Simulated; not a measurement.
# Pb: energies, forces and stress near the listed structure

Aim: see how energy, forces, stress and gap of Pb answer to further strains and shifts, distortions that keep the symmetry, other functionals. Nothing is relaxed unless a step says so.

Computed with an electronic-structure code (DFT PBE, scalar-relativistic, plane waves, PAW, unless a step's input says otherwise).

**1. The starting structure**

The structure is hexagonal, space group P6_3/mmc (No. 194). The conventional cell has a = 3.524 Å, b = 3.524 Å, c = 11.495 Å, α = 90.00°, β = 90.00°, γ = 120.00°. Around Pb (site symmetry -3m) lie 12 Pb at 3.52 Å. Around Pb (site symmetry -6m2) lie 12 Pb at 3.52 Å.

As a file:

```cif
data_structure
_symmetry_space_group_name_H-M 'P6_3/mmc'
_symmetry_Int_Tables_number 194
_cell_length_a 3.5244
_cell_length_b 3.5244
_cell_length_c 11.4952
_cell_angle_alpha 90.000
_cell_angle_beta 90.000
_cell_angle_gamma 120.000
_cell_volume 123.65
loop_
_atom_site_label
_atom_site_type_symbol
_atom_site_symmetry_multiplicity
_atom_site_Wyckoff_symbol
_atom_site_fract_x
_atom_site_fract_y
_atom_site_fract_z
_atom_site_occupancy
Pb1 Pb 2 a 0.00000 0.00000 0.00000 1
Pb2 Pb 2 c 0.33333 0.66667 0.25000 1
```

The structure comes from the Materials Project (structure only).

**2. A change within a subgroup**

Against the listed cell: strain xx, yy, zz, yz, xz, xy = +2.0, +2.0, +3.5, +0.0, +0.0, +0.0 %; atoms moved by 0.25 Å root mean square, at most 0.25 Å.

Input file input.yaml:

```yaml
crystal:
  lattice:
    - [3.5961927243, 0.0, 0.0]
    - [-1.7980963621, 3.1143942562, 0.0]
    - [0.0, 0.0, 11.9019434652]
  atoms:
    - { symbol: Pb, position: [0.0, 0.0, -0.0217481288] }
    - { symbol: Pb, position: [0.33333333, 0.66666667, 0.2717481288] }
    - { symbol: Pb, position: [0.0, 0.0, 0.4782518712] }
    - { symbol: Pb, position: [0.66666667, 0.33333333, 0.7717481288] }
basis:
  ecutwfc: 420
kpoints:
  mp_grid: { grid: [12, 12, 4] }
hamiltonian:
  xc: pbe
scf:
  occupations: { method: gaussian, width: 0.1 }
output:
  forces: true
  stress: true
  eigenvalues: true
```

The program printed, cut to the lines that bear on the results:

```text
Warning: RAYON_NUM_THREADS=1 ignored (pool sized by the plan → 1); use --threads N
[...]
Pseudopotentials: kind: paw
Pseudopotential: Pb, paw, valence charge 14, recommended cutoff 420 eV (normal), Pb.paw
Functional definition: PBE
[...]
Crystal: 4 atoms, lattice volume = 133.301 Å³
Basis set: ecut = 420 eV, 2571 PW (Γ), exchange–correlation on 50×50×160 points (8 copies of the dense FFT grid, shifted against one another)
Bands: 34, of which v1, the nominal top of the filled ones, is band 28 counted from 1 (27 counted from 0)
Symmetry: 12 space group operations
Space group: P63mc (ITA 186), of the structure as read, at distance tolerance 5.1e-5 Å
k-points: 57 of 576 (time reversal used)
[...]
SCF iter   1: F=—  HF=-47625.254430 eV  |F-HF|=—  |Δ(HF+E_count)|=         —  Δρ=8.99e-4  dr2=2.05e-3  ethr=1.77e-3  ⟨swp⟩=8.4  Hψ=9802  notcnv=0
[...]
SCF iter   7: F=-47625.255703 eV  HF=-47625.255703 eV  |F-HF|=9.82e-9  |Δ(HF+E_count)|=   1.29e-8  Δρ=2.86e-6  dr2=2.40e-8  ethr=1.79e-10  ⟨swp⟩=8.1  Hψ=7940  notcnv=0
[...]
SCF converged after 7 iterations
Free energy (F): -47625.255703 eV
[...]
E sigma→0 (E₀):  -47625.247697 eV
Entropy (-TS):   -0.016012 eV (-4.003 meV/atom)
Fermi energy:    9.541618 eV
[...]
--- Forces (eV/Å), atoms counted from 1 ---
  atom   1  Pb     0.00000000     0.00000000     0.81148577
  atom   2  Pb     0.00000000    -0.00000000    -0.81148075
  atom   3  Pb    -0.00000000    -0.00000000     0.81148577
  atom   4  Pb    -0.00000000    -0.00000000    -0.81148075
[...]
--- Stress (GPa, compression-positive) ---
        1.209150      -0.000000       0.000000
       -0.000000       1.209150      -0.000000
        0.000000      -0.000000       2.517625
  P = ⅓ Tr σ = 1.6453 GPa (16.453 kbar)
--- Band table (eV; the first three rows and the last of 57) ---
[...]
```

Wall time 9 s (1 thread of an x86-64 CPU, shared host); peak memory 0.48 GiB.

Sizes of the forces (eV/Å): Pb1 0.81, Pb2 0.81, Pb3 0.81, Pb4 0.81.

**3. A distortion that keeps the symmetry**

What differs from the listed cell: strain xx, yy, zz, yz, xz, xy = +0.0, +0.0, -9.0, +0.0, +0.0, +0.0 %.

Input file input.yaml:

```yaml
crystal:
  lattice:
    - [3.5253529648, 0.0, 0.0]
    - [-1.7626764824, 3.0530452249, 0.0]
    - [0.0, 0.0, 10.4638887148]
  atoms:
    - { symbol: Pb, position: [0.0, 0.0, 0.0] }
    - { symbol: Pb, position: [0.33333333, 0.66666667, 0.25] }
    - { symbol: Pb, position: [0.0, 0.0, 0.5] }
    - { symbol: Pb, position: [0.66666667, 0.33333333, 0.75] }
basis:
  ecutwfc: 420
kpoints:
  mp_grid: { grid: [15, 15, 4] }
hamiltonian:
  xc: pbe
scf:
  occupations: { method: gaussian, width: 0.1 }
output:
  forces: true
  stress: true
  eigenvalues: true
```

The program printed, cut to the lines that bear on the results:

```text
Warning: RAYON_NUM_THREADS=1 ignored (pool sized by the plan → 1); use --threads N
[...]
[... 3 set-up lines as earlier in the session ...]
[...]
Crystal: 4 atoms, lattice volume = 112.623 Å³
Basis set: ecut = 420 eV, 2189 PW (Γ), exchange–correlation on 48×48×144 points (8 copies of the dense FFT grid, shifted against one another)
Bands: 34, of which v1, the nominal top of the filled ones, is band 28 counted from 1 (27 counted from 0)
Symmetry: 24 space group operations
Space group: P63/mmc (ITA 194), of the structure as read, at distance tolerance 4.8e-5 Å
k-points: 81 of 900
[...]
SCF iter   1: F=—  HF=-47625.202542 eV  |F-HF|=—  |Δ(HF+E_count)|=         —  Δρ=8.40e-4  dr2=1.46e-3  ethr=1.77e-3  ⟨swp⟩=8.3  Hψ=14238  notcnv=0
[...]
SCF iter   6: F=-47625.202575 eV  HF=-47625.202575 eV  |F-HF|=4.05e-9  |Δ(HF+E_count)|=   1.60e-7  Δρ=5.08e-6  dr2=2.69e-8  ethr=1.79e-10  ⟨swp⟩=8.1  Hψ=12792  notcnv=0
[...]
SCF converged after 6 iterations
Free energy (F): -47625.202575 eV
[...]
E sigma→0 (E₀):  -47625.195305 eV
Entropy (-TS):   -0.014539 eV (-3.635 meV/atom)
Fermi energy:    12.116609 eV
[...]
--- Forces (eV/Å), atoms counted from 1 ---
  atom   1  Pb    -0.00000000     0.00000000    -0.00000000
  atom   2  Pb     0.00000000     0.00000000     0.00000000
  atom   3  Pb     0.00000000     0.00000000     0.00000000
  atom   4  Pb     0.00000000    -0.00000000     0.00000000
[...]
--- Stress (GPa, compression-positive) ---
        5.770756      -0.000000       0.000000
        0.000000       5.770756       0.000000
        0.000000       0.000000      10.295441
  P = ⅓ Tr σ = 7.2790 GPa (72.790 kbar)
--- Band table (eV; the first three rows and the last of 81) ---
[...]
```

Wall time 6.9 s (1 thread of an x86-64 CPU, shared host); peak memory 0.52 GiB.

**4. A distortion that keeps the symmetry**

Against the listed cell: strain xx, yy, zz, yz, xz, xy = +3.2, +3.2, +6.2, +0.0, +0.0, +0.0 %.

input.yaml: that of step 3 with these lines changed.

```diff
@@ -2,5 +2,5 @@
   lattice:
-    - [3.5253529648, 0.0, 0.0]
-    - [-1.7626764824, 3.0530452249, 0.0]
-    - [0.0, 0.0, 10.4638887148]
+    - [3.6378859757, 0.0, 0.0]
+    - [-1.8189429878, 3.1505016711, 0.0]
+    - [0.0, 0.0, 12.210360803]
   atoms:
```

The program printed, cut to the lines that bear on the results:

```text
Warning: RAYON_NUM_THREADS=1 ignored (pool sized by the plan → 1); use --threads N
[...]
[... 3 set-up lines as earlier in the session ...]
[...]
Crystal: 4 atoms, lattice volume = 139.945 Å³
Basis set: ecut = 420 eV, 2705 PW (Γ), exchange–correlation on 50×50×180 points (8 copies of the dense FFT grid, shifted against one another)
Bands: 34, of which v1, the nominal top of the filled ones, is band 28 counted from 1 (27 counted from 0)
[... 1 set-up line as earlier in the session ...]
Space group: P63/mmc (ITA 194), of the structure as read, at distance tolerance 5.2e-5 Å
k-points: 81 of 900
[...]
SCF iter   1: F=—  HF=-47625.515291 eV  |F-HF|=—  |Δ(HF+E_count)|=         —  Δρ=7.39e-4  dr2=1.77e-3  ethr=1.77e-3  ⟨swp⟩=8.2  Hψ=13655  notcnv=0
[...]
SCF iter   6: F=-47625.514889 eV  HF=-47625.514889 eV  |F-HF|=3.22e-8  |Δ(HF+E_count)|=   6.97e-8  Δρ=6.32e-6  dr2=5.95e-8  ethr=1.79e-10  ⟨swp⟩=7.5  Hψ=12257  notcnv=0
[...]
SCF converged after 6 iterations
Free energy (F): -47625.514889 eV
[...]
E sigma→0 (E₀):  -47625.509383 eV
Entropy (-TS):   -0.011012 eV (-2.753 meV/atom)
Fermi energy:    8.980026 eV
[...]
--- Forces (eV/Å), atoms counted from 1 ---
  atom   1  Pb     0.00000000    -0.00000000     0.00000000
  atom   2  Pb     0.00000000     0.00000000     0.00000000
  atom   3  Pb     0.00000000    -0.00000000     0.00000000
  atom   4  Pb    -0.00000000    -0.00000000    -0.00000000
[...]
--- Stress (GPa, compression-positive) ---
       -2.532688      -0.000000      -0.000000
       -0.000000      -2.532688      -0.000000
       -0.000000      -0.000000      -3.708221
  P = ⅓ Tr σ = -2.9245 GPa (-29.245 kbar)
--- Band table (eV; the first three rows and the last of 81) ---
[...]
```

It took 9.7 s on 1 thread of an x86-64 CPU, shared host; peak memory 0.57 GiB.

**5. A change within a subgroup**

What differs from the listed cell: strain xx, yy, zz, yz, xz, xy = +3.1, +3.1, +1.6, +0.0, +0.0, +0.0 %; atoms moved by 0.03 Å root mean square, at most 0.04 Å.

Input file input.yaml:

```yaml
crystal:
  lattice:
    - [3.6336567364, 0.0, 0.0]
    - [-1.8168283681, 3.1468390424, 0.0]
    - [0.0, 0.0, 11.6792806314]
  atoms:
    - { symbol: Pb, position: [0.0, 0.0, 0.0] }
    - { symbol: Pb, position: [0.33333333, 0.66666667, 0.2463092201] }
    - { symbol: Pb, position: [0.0, 0.0, 0.5] }
    - { symbol: Pb, position: [0.66666667, 0.33333333, 0.7536907799] }
basis:
  ecutwfc: 420
kpoints:
  mp_grid: { grid: [12, 12, 4] }
hamiltonian:
  xc: pbe
scf:
  occupations: { method: gaussian, width: 0.1 }
output:
  forces: true
  stress: true
  eigenvalues: true
```

The program printed, cut to the lines that bear on the results:

```text
Warning: RAYON_NUM_THREADS=1 ignored (pool sized by the plan → 1); use --threads N
[...]
[... 3 set-up lines as earlier in the session ...]
[...]
Crystal: 4 atoms, lattice volume = 133.547 Å³
Basis set: ecut = 420 eV, 2571 PW (Γ), exchange–correlation on 50×50×160 points (8 copies of the dense FFT grid, shifted against one another)
Bands: 34, of which v1, the nominal top of the filled ones, is band 28 counted from 1 (27 counted from 0)
[... 1 set-up line as earlier in the session ...]
Space group: P-3m1 (ITA 164), of the structure as read, at distance tolerance 5.1e-5 Å
k-points: 69 of 576
[...]
SCF iter   1: F=—  HF=-47625.602096 eV  |F-HF|=—  |Δ(HF+E_count)|=         —  Δρ=6.87e-4  dr2=1.38e-3  ethr=1.77e-3  ⟨swp⟩=8.0  Hψ=11615  notcnv=0
[...]
SCF iter   6: F=-47625.602361 eV  HF=-47625.602361 eV  |F-HF|=2.98e-8  |Δ(HF+E_count)|=   4.93e-8  Δρ=6.10e-6  dr2=5.56e-8  ethr=1.79e-10  ⟨swp⟩=7.6  Hψ=10626  notcnv=0
[...]
SCF converged after 6 iterations
Free energy (F): -47625.602361 eV
[...]
E sigma→0 (E₀):  -47625.596404 eV
Entropy (-TS):   -0.011914 eV (-2.978 meV/atom)
Fermi energy:    9.631667 eV
[...]
--- Forces (eV/Å), atoms counted from 1 ---
  atom   1  Pb     0.00000000    -0.00000000     0.00000000
  atom   2  Pb    -0.00000000     0.00000000     0.06164648
  atom   3  Pb     0.00000000    -0.00000000     0.00000000
  atom   4  Pb     0.00000000    -0.00000000    -0.06164648
[...]
--- Stress (GPa, compression-positive) ---
       -1.716548       0.000000       0.000000
        0.000000      -1.716548      -0.000000
        0.000000      -0.000000      -1.136814
  P = ⅓ Tr σ = -1.5233 GPa (-15.233 kbar)
--- Band table (eV; the first three rows and the last of 69) ---
[...]
```

Run time: 7.3 s. Hardware: 1 thread of an x86-64 CPU, shared host; peak memory 0.53 GiB.

(Continued in part 2 of 2.)
